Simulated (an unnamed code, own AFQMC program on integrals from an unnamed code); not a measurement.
# The aluminium atom (doublet): quantum Monte Carlo beside coupled cluster, cc-pVQZ

How near does AFQMC come to the top of the ladder for the aluminium atom (doublet)?

Program: unnamed code, Gaussian basis, and an in-house AFQMC program on its integrals; all values are calculated. Level of theory: cc-pVQZ, frozen cores. These are calculated values, not measurements.

Plan: Full CI; PBE (unrestricted); r2SCAN (unrestricted); CCSD(T) on UHF; PBE0 (unrestricted); B3LYP (unrestricted); wB97M-V (unrestricted); B2PLYP (unrestricted); Full CI; Full CI (quartet); Phaseless AFQMC, CISD trial on UHF; Phaseless AFQMC, single-determinant trial on UHF; Free-projection AFQMC, CISD trial on UHF.

### 1 The atom

A free atom, in its lowest state of this spin that the program finds.

1 atom, charge 0, spin multiplicity 2.

### 2 Full CI

in.yaml

```yaml
crystal:
  periodic: [false, false, false]
  atoms:
    - {symbol: Al, position_ang: [0.000000, 0.000000, 0.000000]}
basis:
  gaussian: {orbitals: cc-pVQZ}
magnetization: {spin_polarized: false, initial_magnetization: 1}
correlation: {method: fci, electrons: outside_noble_gas}
```

Launch:

```bash
> dft run in.yaml --threads 1 --pin off --events-out ev --progress --plain --max-ram 16896MiB --backend cuda --devices 0, --max-vram 18GiB
```

Standard output:

```text
Functional definition: HF
  name "HF"
  cite "Fock, Z. Phys. 61, 126 (1930) doi:10.1007/BF01340294"
  parent pbe
  exchange = exact_x
  correlation = 0
547 factors; integrals over basis functions are off by at most 5.8e-8 eV
mean field evaluation 1: about -6581.5653 eV, gradient 2.3e0 eV
mean field evaluation 2: about -6581.5653 eV, gradient 2.3e0 eV
mean field evaluation 4: about -6581.7937 eV, gradient 4.1e-1 eV
mean field evaluation 8: about -6581.7942 eV, gradient 2.7e-3 eV
mean field evaluation 16: about -6581.7942 eV, gradient 1.2e-1 eV
mean field evaluation 32: about -6581.7939 eV, gradient 3.6e-1 eV
mean field -6581.79424733 eV, -241.8764772889 hartree, gradient 1.1e-6 eV, S^2 0.750000; 3 other end points of the search recorded, 0 dependent functions left out
mean field evaluation 64: about -6581.9013 eV, gradient 7.5e-4 eV
5 core orbitals not correlated: weight in the atoms' cores, before any rotation towards them, 1.000 or more for the frozen orbitals, at most 0.000 for the correlated occupied ones
reference -6581.79424733 eV, -241.8764772889 hartree; 2, 1 occupied and 52, 53 virtual orbitals, 547 factors
state -6583.36286166 eV, -241.9341228023 hartree
Total energy: -6583.36286166 eV, -241.9341228023 hartree
```

Wall time 15 s (1 × NVIDIA H100 80GB HBM3 with 1 thread of AMD EPYC 7R13 (Zen 3), shared host); peak host memory 0.98 GiB.

From the report: 9,796 determinants, symmetry B3u.

### 3 PBE (unrestricted)

in.yaml

```yaml
crystal:
  periodic: [false, false, false]
  atoms:
    - {symbol: Al, position_ang: [0.000000, 0.000000, 0.000000]}
basis:
  gaussian: {orbitals: cc-pVQZ}
magnetization: {spin_polarized: true, initial_magnetization: 1}
hamiltonian: {xc: {name: PBE}}
output: {orbitals: {seedname: orbitals}}
```

Launch:

```bash
> dft run in.yaml --threads 1 --pin off --events-out ev --progress --plain --max-ram 5632MiB --backend cpu
```

Standard output (excerpt; [...] marks lines left out):

```text
Functional definition: PBE
  name "PBE"
  cite "Perdew, Burke & Ernzerhof, Phys. Rev. Lett. 77, 3865 (1996) doi:10.1103/PhysRevLett.77.3865"
  parent pbe
[...]
292 factors; their error is unknown
[...]
a density is far from that of the atoms, so the factors are made again for it
354 factors; integrals over basis functions are off by at most 1.5e-4 eV
[...]
mean field -6591.50281153 eV, -242.2332604425 hartree, gradient 2.4e-5 eV, S^2 0.755312; 0 other end points of the search recorded, 0 dependent functions left out
reference -6591.50284211 eV, -242.2332615663 hartree; 7, 6 occupied and 52, 53 virtual orbitals, 354 factors
Total energy: -6591.50284211 eV, -242.2332615663 hartree
```

Wall time 1 s (1 thread of AMD EPYC 7R13 (Zen 3), shared host); peak memory 0.73 GiB.

From the report: ⟨S²⟩ of the determinant 0.755 (pure doublet: 0.75).

### 4 r2SCAN (unrestricted)

Edit in.yaml of step 3 so:

```diff
@@ -7,3 +7,2 @@
 magnetization: {spin_polarized: true, initial_magnetization: 1}
-hamiltonian: {xc: {name: PBE}}
-output: {orbitals: {seedname: orbitals}}
+hamiltonian: {xc: {name: r2SCAN}}
```

Launched as before.

Standard output (excerpt; [...] marks lines left out):

```text
Functional definition: r2SCAN
  name "r2SCAN"
  cite "Furness, Kaplan, Ning, Perdew & Sun, J. Phys. Chem. Lett. 11, 8208 (2020) doi:10.1021/acs.jpclett.0c02405"
  cite "Furness, Kaplan, Ning, Perdew & Sun, J. Phys. Chem. Lett. 11, 9248 (2020) doi:10.1021/acs.jpclett.0c03077"
  parent r2scan
[...]
292 factors; their error is unknown
[...]
mean field -6594.30708307 eV, -242.3363155209 hartree, gradient 1.1e-5 eV, S^2 0.762480; 7 other end points of the search recorded, 0 dependent functions left out
reference -6594.30710066 eV, -242.3363161675 hartree; 7, 6 occupied and 52, 53 virtual orbitals, 292 factors
Total energy: -6594.30710066 eV, -242.3363161675 hartree
```

Wall time 3 s (1 thread of AMD EPYC 7R13 (Zen 3), shared host); peak memory 0.73 GiB.

From the report: ⟨S²⟩ of the determinant 0.762 (pure doublet: 0.75).

### 5 CCSD(T) on UHF

Edit in.yaml of step 4 so:

```diff
@@ -7,2 +7,2 @@
 magnetization: {spin_polarized: true, initial_magnetization: 1}
-hamiltonian: {xc: {name: r2SCAN}}
+correlation: {method: ccsd_t, electrons: outside_noble_gas, hamiltonian_folder: ham}
```

Launch:

```bash
> dft run in.yaml --threads 1 --pin off --events-out ev --progress --plain --max-ram 16896MiB --backend cuda --devices 0, --max-vram 18GiB
```

Standard output (excerpt; [...] marks lines left out):

```text
Functional definition: HF
  name "HF"
  cite "Fock, Z. Phys. 61, 126 (1930) doi:10.1007/BF01340294"
  parent pbe
[...]
354 factors; integrals over basis functions are off by at most 1.5e-4 eV
[...]
mean field -6581.90133801 eV, -241.8804127987 hartree, gradient 1.4e-6 eV, S^2 0.770291; 6 other end points of the search recorded, 0 dependent functions left out
5 core orbitals not correlated: weight in the atoms' cores, before any rotation towards them, 1.000 or more for the frozen orbitals, at most 0.000 for the correlated occupied ones
reference -6581.90133801 eV, -241.8804127987 hartree; 2, 1 occupied and 52, 53 virtual orbitals, 354 factors
second order -1.03170794 eV of doubles, -0.00000000 eV of singles
cycle   1  -1.25164610 eV  change   -2.2e-1 eV  update   5.9e-2
[...]
cycle   9  -1.41466858 eV  change   -3.2e-6 eV  update   1.2e-6
perturbative correction -0.03457744 eV, -0.0012706977 hartree
Total energy: -6583.35058403 eV, -241.9336716078 hartree
```

It took 4 s on 1 × NVIDIA H100 80GB HBM3 with 1 thread of AMD EPYC 7R13 (Zen 3), shared host; peak host memory 0.86 GiB.

From the report: ⟨S²⟩ of the determinant 0.770 (pure doublet: 0.75); correlation -1.4492 eV; T1 0.019; largest double amplitude 0.09.

This run also writes the integrals to the folder ham.

### 6 PBE0 (unrestricted)

in.yaml

```yaml
crystal:
  periodic: [false, false, false]
  atoms:
    - {symbol: Al, position_ang: [0.000000, 0.000000, 0.000000]}
basis:
  gaussian: {orbitals: cc-pVQZ}
magnetization: {spin_polarized: true, initial_magnetization: 1}
hamiltonian: {xc: {name: PBE0}}
output: {orbitals: {seedname: orbitals}}
```

Launch:

```bash
> dft run in.yaml --threads 1 --pin off --events-out ev --progress --plain --max-ram 5632MiB --backend cpu
```

Standard output:

```text
Functional definition: PBE0
  name "PBE0"
  cite "Adamo & Barone, J. Chem. Phys. 110, 6158 (1999) doi:10.1063/1.478522"
  cite "Perdew, Burke & Ernzerhof, Phys. Rev. Lett. 77, 3865 (1996) doi:10.1103/PhysRevLett.77.3865"
  parent pbe
  parameter a = 0.25
  parameter kappa = 0.804
  parameter beta = 0.06672455060314922
  exchange = (1 - a)*pbe_x(kappa = kappa, mu = beta*pi^2/3) + a*exact_x
  correlation = pbe_c(beta = beta)
322 factors; their error is unknown
mean field evaluation 1: about -6592.0097 eV, gradient 1.8e0 eV
mean field evaluation 2: about -6592.0606 eV, gradient 4.5e-1 eV
mean field evaluation 4: about -6592.0647 eV, gradient 2.4e-2 eV
mean field evaluation 8: about -6592.0879 eV, gradient 2.0e-4 eV
mean field -6592.08787550 eV, -242.2547611469 hartree, gradient 4.4e-5 eV, S^2 0.757249; 0 other end points of the search recorded, 0 dependent functions left out
reference -6592.08789858 eV, -242.2547619952 hartree; 7, 6 occupied and 52, 53 virtual orbitals, 322 factors
Total energy: -6592.08789858 eV, -242.2547619952 hartree
```

Run time: 0.4 s. Hardware: 1 thread of AMD EPYC 7R13 (Zen 3), shared host; peak memory 0.73 GiB.

From the report: ⟨S²⟩ of the determinant 0.757 (pure doublet: 0.75).

### 7 B3LYP (unrestricted)

Edit in.yaml of step 6 so:

```diff
@@ -7,3 +7,2 @@
 magnetization: {spin_polarized: true, initial_magnetization: 1}
-hamiltonian: {xc: {name: PBE0}}
-output: {orbitals: {seedname: orbitals}}
+hamiltonian: {xc: {name: B3LYP}}
```

Same command.

Standard output (excerpt; [...] marks lines left out):

```text
Functional definition: B3LYP
  name "B3LYP"
  cite "Stephens, Devlin, Chabalowski & Frisch, J. Phys. Chem. 98, 11623 (1994) doi:10.1021/j100096a001"
  cite "Becke, Phys. Rev. A 38, 3098 (1988) doi:10.1103/PhysRevA.38.3098"
  cite "Lee, Yang & Parr, Phys. Rev. B 37, 785 (1988) doi:10.1103/PhysRevB.37.785"
  cite "Vosko, Wilk & Nusair, Can. J. Phys. 58, 1200 (1980) doi:10.1139/p80-159"
[...]
317 factors; their error is unknown
[...]
a density is far from that of the atoms, so the factors are made again for it
354 factors; integrals over basis functions are off by at most 1.5e-4 eV
mean field -6595.85720632 eV, -242.3932814995 hartree, gradient 1.4e-5 eV, S^2 0.754864; 0 other end points of the search recorded, 0 dependent functions left out
reference -6595.85735947 eV, -242.3932871278 hartree; 7, 6 occupied and 52, 53 virtual orbitals, 354 factors
Total energy: -6595.85735947 eV, -242.3932871278 hartree
```

Run time: 1 s. Hardware: 1 thread of AMD EPYC 7R13 (Zen 3), shared host; peak memory 0.73 GiB.

From the report: ⟨S²⟩ of the determinant 0.755 (pure doublet: 0.75).

### 8 wB97M-V (unrestricted)

Edit in.yaml of step 7 so:

```diff
@@ -7,2 +7,3 @@
 magnetization: {spin_polarized: true, initial_magnetization: 1}
-hamiltonian: {xc: {name: B3LYP}}
+hamiltonian: {xc: {name: wB97M-V}}
+output: {orbitals: {seedname: orbitals}}
```

The command is unchanged.

Standard output (excerpt; [...] marks lines left out):

```text
Functional definition: wB97M-V
  name "wB97M-V"
  cite "Mardirossian & Head-Gordon, J. Chem. Phys. 144, 214110 (2016) doi:10.1063/1.4952647"
  cite "Becke, J. Chem. Phys. 107, 8554 (1997) doi:10.1063/1.475007"
  cite "Vydrov & Van Voorhis, J. Chem. Phys. 133, 244103 (2010) doi:10.1063/1.3521275"
  # Of w^i u^j: cxij and so on, Table III.
[...]
  gx(w, u) = 1 - cx + cx01*u + cx10*w
  gss(w, u) = css00 + css04*u^4 + css10*w + css20*w^2 + css43*w^4*u^3
  gos(w, u) = cos00 + cos10*w + (cos20 + cos21*u)*w^2 + (cos60 + cos61*u)*w^6
[...]
      + integral(e_c_pw_mod_opposite_spin*gos(b97_w_opposite, b97_u_opposite)) + vv10(b, c)
299 factors; their error is unknown
90 factors; integrals over basis functions are off by at most 8.5e-4 eV
[...]
mean field -6594.80910846 eV, -242.3547646138 hartree, gradient 3.3e-5 eV, S^2 0.751288; 0 other end points of the search recorded, 0 dependent functions left out
reference -6594.80913699 eV, -242.3547656622 hartree; 7, 6 occupied and 52, 53 virtual orbitals, 299 factors
Total energy: -6594.80913699 eV, -242.3547656622 hartree
```

Wall time 1.4 s (1 thread of AMD EPYC 7R13 (Zen 3), shared host); peak memory 0.73 GiB.

From the report: ⟨S²⟩ of the determinant 0.751 (pure doublet: 0.75).

### 9 B2PLYP (unrestricted)

in.yaml

```yaml
crystal:
  periodic: [false, false, false]
  atoms:
    - {symbol: Al, position_ang: [0.000000, 0.000000, 0.000000]}
basis:
  gaussian: {orbitals: cc-pVQZ}
magnetization: {spin_polarized: true, initial_magnetization: 1}
hamiltonian: {xc: {name: B2PLYP}}
correlation: {electrons: outside_noble_gas}
```

Same command.

Standard output (excerpt; [...] marks lines left out):

```text
Functional definition: B2PLYP
  name "B2PLYP"
  cite "Grimme, J. Chem. Phys. 124, 034108 (2006) doi:10.1063/1.2148954"
  cite "Becke, Phys. Rev. A 38, 3098 (1988) doi:10.1103/PhysRevA.38.3098"
  cite "Lee, Yang & Parr, Phys. Rev. B 37, 785 (1988) doi:10.1103/PhysRevB.37.785"
[...]
354 factors; integrals over basis functions are off by at most 1.5e-4 eV
[...]
mean field -6591.72071654 eV, -242.2412683042 hartree, gradient 9.7e-6 eV, S^2 0.759057; 0 other end points of the search recorded, 0 dependent functions left out
5 core orbitals not correlated: weight in the atoms' cores, before any rotation towards them, 1.000 or more for the frozen orbitals, at most 0.000 for the correlated occupied ones
reference -6591.72081258 eV, -242.2412718334 hartree; 2, 1 occupied and 52, 53 virtual orbitals, 354 factors
second order -1.37054805 eV of doubles, -0.00000000 eV of singles
Total energy: -6592.09086055 eV, -242.2548708456 hartree
```

Run time: 0.57 s. Hardware: 1 thread of AMD EPYC 7R13 (Zen 3), shared host; peak memory 0.73 GiB.

From the report: ⟨S²⟩ of the determinant 0.759 (pure doublet: 0.75).

(Continued in part 2 of 2.)
